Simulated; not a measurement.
# Sr2NiMoO6: a scan of the volume, part 2 of 2

This session on Sr2NiMoO6 sets out to follow the energy without spin against volume.

DFT PBE+U, scalar-relativistic, plane waves, PAW.

**6. V/V0 = 0.96, start: no spin polarisation**

The COD entry's cell or inner coordinates are ideal or old and differ from later refinements, so a difference from it is no clean test against experiment.

input.yaml reads:

```yaml
crystal:
  lattice:
    - [0.0, 3.8857637443, 3.8857637443]
    - [3.8857637443, 0.0, 3.8857637443]
    - [3.8857637443, 3.8857637443, 0.0]
  atoms:
    - { symbol: Sr, position: [0.25, 0.25, 0.25] }
    - { symbol: Sr, position: [0.75, 0.75, 0.75] }
    - { symbol: Ni, position: [0.5, 0.5, 0.5] }
    - { symbol: Mo, position: [0.0, 0.0, 0.0] }
    - { symbol: O, position: [0.75, 0.25, 0.25] }
    - { symbol: O, position: [0.25, 0.75, 0.25] }
    - { symbol: O, position: [0.25, 0.75, 0.75] }
    - { symbol: O, position: [0.75, 0.25, 0.75] }
    - { symbol: O, position: [0.25, 0.25, 0.75] }
    - { symbol: O, position: [0.75, 0.75, 0.25] }
basis:
  ecutwfc: 420
kpoints:
  mp_grid: { grid: [6, 6, 6] }
hamiltonian:
  xc: pbe
  hubbard:
    sites:
      - { species: Ni, l: d, u_eff: 6.2 }
      - { species: Mo, l: d, u_eff: 4.38 }
scf:
  occupations: { method: gaussian, width: 0.02 }
output:
  forces: true
  stress: true
  eigenvalues: true
```

On the command line:

```console
> dft run input.yaml --threads 2 --pin off --max-ram 5120MiB --backend cpu --events-out ev --progress --plain --runs-dir out
```

What it wrote, cut to the lines that bear on the results:

```text
Warning: RAYON_NUM_THREADS=2 ignored (pool sized by the plan → 2); use --threads N
Sr: projections on atomic orbitals take those of the free atom [Ar 3d10] 4s2 4p6 5s2, of charge +0.00 (hamiltonian.pseudopotentials.projection_atoms); the dataset's partial waves leave at most 2.8e-6 of an orbital's norm unspanned inside its sphere
[...]
  atom   5  O     -1.47274010    -0.00000000     0.00000000
  atom   6  O      0.00000000    -1.47274010     0.00000000
  atom   7  O      1.47274010     0.00000000     0.00000000
  atom   8  O     -0.00000000     1.47274010    -0.00000000
[...]
--- Stress (GPa, compression-positive) ---
        6.299534      -0.000000       0.000000
       -0.000000       6.299534      -0.000000
        0.000000      -0.000000       6.299534
  P = ⅓ Tr σ = 6.2995 GPa (62.995 kbar)
--- Band table (eV; the first three rows and the last of 16) ---
[...]
Occupation matrices written to <dir>
```

It took 15 s on 2 threads of Arm Neoverse N1, shared host; peak memory 0.53 GiB.

Result: -2128.6539 eV/atom at zero smearing, pressure 6.30 GPa, largest force 1.473 eV/Å and no gap on the mesh. The log warns that the count of filled bands differs between k-points.

**7. V/V0 = 1, start: no spin polarisation**

Changes to input.yaml since step 6:

```diff
@@ -2,5 +2,5 @@
   lattice:
-    - [0.0, 3.8857637443, 3.8857637443]
-    - [3.8857637443, 0.0, 3.8857637443]
-    - [3.8857637443, 3.8857637443, 0.0]
+    - [0.0, 3.939, 3.939]
+    - [3.939, 0.0, 3.939]
+    - [3.939, 3.939, 0.0]
   atoms:
```

On the command line:

```console
> dft run input.yaml --threads 2 --pin off --max-ram 5120MiB --backend cpu --events-out ev --progress --plain --runs-dir out
```

What it wrote, cut to the lines that bear on the results:

```text
Warning: RAYON_NUM_THREADS=2 ignored (pool sized by the plan → 2); use --threads N
Sr: projections on atomic orbitals take those of the free atom [Ar 3d10] 4s2 4p6 5s2, of charge +0.00 (hamiltonian.pseudopotentials.projection_atoms); the dataset's partial waves leave at most 2.8e-6 of an orbital's norm unspanned inside its sphere
[...]
  atom   5  O     -1.71320333    -0.00000000     0.00000000
  atom   6  O      0.00000000    -1.71320333     0.00000000
  atom   7  O      1.71320333     0.00000000     0.00000000
  atom   8  O     -0.00000000     1.71320333     0.00000000
[...]
--- Stress (GPa, compression-positive) ---
       -1.053041      -0.000000      -0.000000
       -0.000000      -1.053041      -0.000000
        0.000000       0.000000      -1.053041
  P = ⅓ Tr σ = -1.0530 GPa (-10.530 kbar)
--- Band table (eV; the first three rows and the last of 16) ---
[...]
Occupation matrices written to <dir>
```

Wall time 17 s (2 threads of Arm Neoverse N1, shared host); peak memory 0.54 GiB.

Result: -2128.6615 eV/atom at zero smearing, pressure -1.05 GPa, largest force 1.713 eV/Å and no gap on the mesh. The log warns that the count of filled bands differs between k-points.

**8. V/V0 = 1.04, start: no spin polarisation**

Changes to input.yaml since step 7:

```diff
@@ -2,5 +2,5 @@
   lattice:
-    - [0.0, 3.939, 3.939]
-    - [3.939, 0.0, 3.939]
-    - [3.939, 3.939, 0.0]
+    - [0.0, 3.9908348916, 3.9908348916]
+    - [3.9908348916, 0.0, 3.9908348916]
+    - [3.9908348916, 3.9908348916, 0.0]
   atoms:
@@ -32 +32,5 @@
   eigenvalues: true
+  write_density: true
+  write_potential: true
+  elf: true
+  volumetric_format: npy
```

On the command line:

```console
> dft run input.yaml --threads 2 --pin off --max-ram 5120MiB --backend cpu --events-out ev --progress --plain --runs-dir out
```

What it wrote, cut to the lines that bear on the results:

```text
Warning: RAYON_NUM_THREADS=2 ignored (pool sized by the plan → 2); use --threads N
Sr: projections on atomic orbitals take those of the free atom [Ar 3d10] 4s2 4p6 5s2, of charge +0.00 (hamiltonian.pseudopotentials.projection_atoms); the dataset's partial waves leave at most 2.8e-6 of an orbital's norm unspanned inside its sphere
[...]
  atom   5  O     -1.91107442    -0.00000000    -0.00000000
  atom   6  O      0.00000000    -1.91107442    -0.00000000
  atom   7  O      1.91107442     0.00000000     0.00000000
  atom   8  O     -0.00000000     1.91107442     0.00000000
[...]
--- Stress (GPa, compression-positive) ---
       -6.943420      -0.000000      -0.000000
       -0.000000      -6.943420       0.000000
        0.000000       0.000000      -6.943420
  P = ⅓ Tr σ = -6.9434 GPa (-69.434 kbar)
--- Band table (eV; the first three rows and the last of 16) ---
[...]
Occupation matrices written to <dir>
```

Run time: 20 s. Hardware: 2 threads of Arm Neoverse N1, shared host; peak memory 0.55 GiB.

Axes a, b and c in the maps are those of this run's conventional cell (a, b, c = 7.982, 7.982, 7.982 Å).

Density in a lattice plane of the grid's cell (edges 7.98 and 7.98 Å, at 0.000 of the third edge), which holds Ni and Mo and O.

Ten even steps from ' ' (0.03 e/Å³) to '@' (51.00 e/Å³):
```
..                    ..::..                    
                                                
                                                
                                                
..                      ..                      
                                                
                                                
                                                
::..                    ..                    ..
@@==      ......      ......      ......      ==
::..                    ..                    ..
                                                
                                                
                                                
..                      ..                      
                                                
                                                
                                                
..                    ..::..                    
....      ......      ==@@==      ......      ..
```
Columns run along the first of these edges and rows up along the second, over one cell in 24 and 20 even steps from the bottom left corner. Atoms in the plane (fractional): Ni at (0.00, 0.50), Ni at (0.50, 0.00), Mo at (0.00, 0.00), Mo at (0.50, 0.50), O at (0.25, 0.00), O at (0.75, 0.50), O at (0.25, 0.50), O at (0.75, 0.00), O at (0.00, 0.25), O at (0.50, 0.75), O at (0.00, 0.75), O at (0.50, 0.25).

ELF in the same plane.

Values, 12 rows by 12 columns:
```
0.66 0.28 0.55 0.82 0.51 0.14 0.18 0.14 0.50 0.82 0.55 0.28
0.74 0.55 0.07 0.15 0.04 0.51 0.81 0.50 0.04 0.15 0.07 0.55
0.29 0.82 0.15 0.01 0.15 0.82 0.29 0.82 0.15 0.01 0.15 0.82
0.81 0.51 0.04 0.15 0.07 0.55 0.74 0.55 0.07 0.15 0.04 0.50
0.18 0.14 0.51 0.82 0.55 0.28 0.66 0.28 0.55 0.82 0.50 0.14
0.73 0.18 0.81 0.29 0.74 0.66 0.22 0.66 0.74 0.29 0.81 0.18
0.18 0.14 0.50 0.82 0.55 0.28 0.66 0.28 0.55 0.82 0.51 0.14
0.81 0.50 0.04 0.15 0.07 0.55 0.74 0.55 0.07 0.15 0.04 0.51
0.29 0.82 0.15 0.01 0.15 0.82 0.29 0.82 0.15 0.01 0.15 0.82
0.74 0.55 0.07 0.15 0.04 0.50 0.81 0.51 0.04 0.15 0.07 0.55
0.66 0.28 0.55 0.82 0.50 0.14 0.18 0.14 0.51 0.82 0.55 0.28
0.22 0.66 0.74 0.29 0.81 0.18 0.73 0.18 0.81 0.29 0.74 0.66
```
Columns run along the first of these edges and rows up along the second, over one cell in 12 and 12 even steps from the bottom left corner. Atoms in the plane (fractional): Ni at (0.00, 0.50), Ni at (0.50, 0.00), Mo at (0.00, 0.00), Mo at (0.50, 0.50), O at (0.25, 0.00), O at (0.75, 0.50), O at (0.25, 0.50), O at (0.75, 0.00), O at (0.00, 0.25), O at (0.50, 0.75), O at (0.00, 0.75), O at (0.50, 0.25).

Both are smooth fields of the valence electrons: close to the nuclei they are not physical.

Outside the cores ELF peaks at 0.84 beside O, off the lines to its neighbours, 0.6 Å from O.

Result: -2128.6490 eV/atom at zero smearing, pressure -6.94 GPa, largest force 1.911 eV/Å and no gap on the mesh. The log warns that the count of filled bands differs between k-points.

**9. V/V0 = 1.1, start: no spin polarisation**

Changes to input.yaml since step 8:

```diff
@@ -2,5 +2,5 @@
   lattice:
-    - [0.0, 3.9908348916, 3.9908348916]
-    - [3.9908348916, 0.0, 3.9908348916]
-    - [3.9908348916, 3.9908348916, 0.0]
+    - [0.0, 4.0661513748, 4.0661513748]
+    - [4.0661513748, 0.0, 4.0661513748]
+    - [4.0661513748, 4.0661513748, 0.0]
   atoms:
@@ -32,5 +32 @@
   eigenvalues: true
-  write_density: true
-  write_potential: true
-  elf: true
-  volumetric_format: npy
```

On the command line:

```console
> dft run input.yaml --threads 2 --pin off --max-ram 5120MiB --backend cpu --events-out ev --progress --plain --runs-dir out
```

What it wrote, cut to the lines that bear on the results:

```text
Warning: RAYON_NUM_THREADS=2 ignored (pool sized by the plan → 2); use --threads N
Sr: projections on atomic orbitals take those of the free atom [Ar 3d10] 4s2 4p6 5s2, of charge +0.00 (hamiltonian.pseudopotentials.projection_atoms); the dataset's partial waves leave at most 2.8e-6 of an orbital's norm unspanned inside its sphere
[...]
  atom   5  O     -2.14498054    -0.00000000    -0.00000000
  atom   6  O      0.00000000    -2.14498054     0.00000000
  atom   7  O      2.14498054     0.00000000     0.00000000
  atom   8  O     -0.00000000     2.14498054     0.00000000
[...]
--- Stress (GPa, compression-positive) ---
      -13.637589       0.000000      -0.000000
        0.000000     -13.637589       0.000000
       -0.000000       0.000000     -13.637589
  P = ⅓ Tr σ = -13.6376 GPa (-136.376 kbar)
--- Band table (eV; the first three rows and the last of 16) ---
[...]
Occupation matrices written to <dir>
```

Run time: 17 s. Hardware: 2 threads of Arm Neoverse N1, shared host; peak memory 0.55 GiB.

This run gives -2128.6010 eV/atom at zero smearing, pressure -13.64 GPa, largest force 2.145 eV/Å and no gap on the mesh. The log warns that the count of filled bands differs between k-points.

**10. V/V0 = 1.18, start: no spin polarisation**

Changes to input.yaml since step 9:

```diff
@@ -2,5 +2,5 @@
   lattice:
-    - [0.0, 4.0661513748, 4.0661513748]
-    - [4.0661513748, 0.0, 4.0661513748]
-    - [4.0661513748, 4.0661513748, 0.0]
+    - [0.0, 4.1624271909, 4.1624271909]
+    - [4.1624271909, 0.0, 4.1624271909]
+    - [4.1624271909, 4.1624271909, 0.0]
   atoms:
```

On the command line:

```console
> dft run input.yaml --threads 2 --pin off --max-ram 5120MiB --backend cpu --events-out ev --progress --plain --runs-dir out
```

What it wrote, cut to the lines that bear on the results:

```text
Warning: RAYON_NUM_THREADS=2 ignored (pool sized by the plan → 2); use --threads N
Sr: projections on atomic orbitals take those of the free atom [Ar 3d10] 4s2 4p6 5s2, of charge +0.00 (hamiltonian.pseudopotentials.projection_atoms); the dataset's partial waves leave at most 2.8e-6 of an orbital's norm unspanned inside its sphere
[...]
  atom   5  O     -2.36568900     0.00000000     0.00000000
  atom   6  O      0.00000000    -2.36568900     0.00000000
  atom   7  O      2.36568900     0.00000000     0.00000000
  atom   8  O     -0.00000000     2.36568900    -0.00000000
[...]
--- Stress (GPa, compression-positive) ---
      -19.626405      -0.000000       0.000000
       -0.000000     -19.626405       0.000000
        0.000000      -0.000000     -19.626405
  P = ⅓ Tr σ = -19.6264 GPa (-196.264 kbar)
--- Band table (eV; the first three rows and the last of 16) ---
[...]
Occupation matrices written to <dir>
```

It took 21 s on 2 threads of Arm Neoverse N1, shared host; peak memory 0.56 GiB.

This run gives -2128.4980 eV/atom at zero smearing, pressure -19.63 GPa, largest force 2.366 eV/Å and no gap on the mesh. The log warns that the count of filled bands differs between k-points.

**11. The sweep of the volume side by side**

The cell is scaled evenly at fixed fractional positions; V0 is the volume of the base cell. Start: no spin polarisation.

| V/V0 | energy above the lowest (meV/atom) | pressure (GPa) |
| --- | --- | --- |
| 0.80 | 360 | 59.3 |
| 0.86 | 150 | 33.7 |
| 0.92 | 40.2 | 15.5 |
| 0.96 | 7.57 | 6.3 |
| 1.00 | 0.00 | -1.1 |
| 1.04 | 12.5 | -6.9 |
| 1.10 | 60.5 | -13.6 |
| 1.18 | 163 | -19.6 |

**12. Results**

The summary covers parts 1 to 2.

| quantity | value |
| --- | --- |
| lowest point, start “no spin polarisation” | V/V0 = 1.00 |

For the start “no spin polarisation” the lowest point lies at V/V0 = 1.00. The pressure passes through zero near V/V0 = 0.994, about 12.15 Å³/atom. The base cell is magnetic, so this curve without spin is not the ground state's. The listed cell is far from this method's equilibrium (0.9 GPa, forces up to 2.41 eV/Å), so its values are not those of the relaxed crystal. 
